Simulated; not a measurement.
# Al2VN3: what a guessed cell relaxes into

Where does this trial cell of Al2VN3 go when cell and atoms are let free?

Program: an electronic-structure code. Level of theory: DFT PBE, scalar-relativistic, plane waves, PAW. These are calculated values, not measurements.

### 1 The system as given

Symmetry: P-6m2, No. 187, hexagonal system. The conventional cell has a = 3.116 Å, b = 3.116 Å, c = 9.032 Å, α = 90.00°, β = 90.00°, γ = 120.00°. Al (site symmetry 3m) has 6 N at 2.35 Å as nearest neighbours. V (site symmetry -6m2) has 6 N at 2.35 Å as nearest neighbours. Around N (site symmetry -6m2) lie 6 Al at 2.35 Å. N (site symmetry 3m) is surrounded by 3 Al at 2.35 Å and 3 V at 2.35 Å.

Structure file:

```cif
data_structure
_symmetry_space_group_name_H-M 'P 1'
_symmetry_Int_Tables_number 1
_cell_length_a 3.1162
_cell_length_b 3.1162
_cell_length_c 9.0323
_cell_angle_alpha 90.000
_cell_angle_beta 90.000
_cell_angle_gamma 120.000
_cell_volume 75.96
loop_
_atom_site_label
_atom_site_type_symbol
_atom_site_fract_x
_atom_site_fract_y
_atom_site_fract_z
_atom_site_occupancy
Al1 Al 0.66667 0.33333 0.83333 1
Al2 Al 0.66667 0.33333 0.16667 1
V1 V 0.66667 0.33333 0.50000 1
N1 N 0.33333 0.66667 0.00000 1
N2 N 0.33333 0.66667 0.33333 1
N3 N 0.33333 0.66667 0.66667 1
```

The start is an ordering of an alloy on its end members' structure types: elements ordered on the sites of the VN type, V/Al on V (P-6m2, No. 187).

### 2 Probe: one point on a coarse mesh

File input.yaml:

```yaml
crystal:
  lattice:
    - [3.11624055, 0.0, 0.0]
    - [-1.55812027, 2.69874348, 0.0]
    - [0.0, 0.0, 9.03225517]
  atoms:
    - { symbol: Al, position: [0.66666667, 0.33333333, 0.83333333] }
    - { symbol: Al, position: [0.66666667, 0.33333333, 0.16666667] }
    - { symbol: V, position: [0.66666667, 0.33333333, 0.5], spin: 2.0 }
    - { symbol: "N", position: [0.33333333, 0.66666667, 0.0] }
    - { symbol: "N", position: [0.33333333, 0.66666667, 0.33333333] }
    - { symbol: "N", position: [0.33333333, 0.66666667, 0.66666667] }
basis:
  ecutwfc: 420
kpoints:
  mp_grid: { grid: [6, 6, 2] }
hamiltonian:
  xc: pbe
scf:
  occupations: { method: gaussian, width: 0.1 }
  lower_state_search: "off"
output:
  forces: true
  stress: true
  eigenvalues: true
  populations: true
magnetization:
  spin_polarized: true
```

Started as:

```console
$ dft run input.yaml --threads 1 --pin off --max-ram 2560MiB --backend cpu --events-out ev --progress --plain --runs-dir out
```

The log of the run (excerpt; [...] marks lines left out):

```text
Warning: RAYON_NUM_THREADS=1 ignored (pool sized by the plan → 1); use --threads N
[...]
Pseudopotentials: kind: paw
Pseudopotential: Al, paw, valence charge 3, recommended cutoff 420 eV (normal), Al.paw
Pseudopotential: V, paw, valence charge 13, recommended cutoff 420 eV (normal), V.paw
Pseudopotential: N, paw, valence charge 5, recommended cutoff 420 eV (normal), N.paw
Functional definition: PBE
[...]
Crystal: 6 atoms, lattice volume = 75.961 Å³
Basis set: ecut = 420 eV, 1471 PW (Γ), exchange–correlation on 48×48×128 points (8 copies of the dense FFT grid, shifted against one another)
Bands: 24, of which v1, the nominal top of the filled ones, is band 17 counted from 1 (16 counted from 0)
Symmetry: 12 space group operations
Space group: P-6m2 (ITA 187), of the structure as read, at distance tolerance 4.2e-5 Å
[...]
WARN: the starting moments were not kept: the SCF closed with an absolute magnetisation of 1.2e-5 μB, where they sum to 2 μB in size (1 site). That is at most 0.1 of that sum. Measured as dr2_m measures the in/out step, that magnetisation stands 2.5e-11 eV from none, at or under the [...]
--- Forces (eV/Å), atoms counted from 1 ---
  atom   1  Al     0.00000000     0.00000000     0.03972012
  atom   2  Al     0.00000000     0.00000000    -0.03972012
  atom   3  V     -0.00000000    -0.00000000     0.00000000
  atom   4  N     -0.00000000    -0.00000000     0.00000000
  atom   5  N      0.00000000     0.00000000     0.20187895
  atom   6  N      0.00000000     0.00000000    -0.20187895
[...]
--- Stress (GPa, compression-positive) ---
      -32.208658       0.000000       0.000000
        0.000000     -32.208658       0.000000
        0.000000       0.000000     -62.708103
  P = ⅓ Tr σ = -42.3751 GPa (-423.751 kbar)
--- Band table (eV; the first three rows and the last of 28) ---
[... band rows left out ...]
[...]
--- Löwdin populations: 6 sites ---
  site symbol       q [e]    m [muB]
     0     Al      2.1614    -0.0000
     1     Al      2.1614    -0.0000
     2      V     12.0251     0.0000
     3      N      5.8097     0.0000
     4      N      5.7968    -0.0000
     5      N      5.7968    -0.0000
  spilling = 0.007323 (of n_electrons = 34.000000)
```

Run time: 12 s. Hardware: 1 thread of Intel Xeon Platinum 8259CL at 2.50GHz (Skylake/Cascade Lake), shared host; peak memory 0.39 GiB.

Per atom:

```tsv
atom	Löwdin electrons
Al1	2.16
Al2	2.16
V3	12.03
N4	5.81
N5	5.80
N6	5.80
```

The Löwdin counts miss 0.25 of the 34 electrons, which the atomic orbitals do not span, so they are no charges.

Read-out: pressure -42.4 GPa, largest force 0.20 eV/Å, gap on this mesh 0.17 eV. A cheap, loose relaxation comes first.

(Part 1 of 3 ends here.)
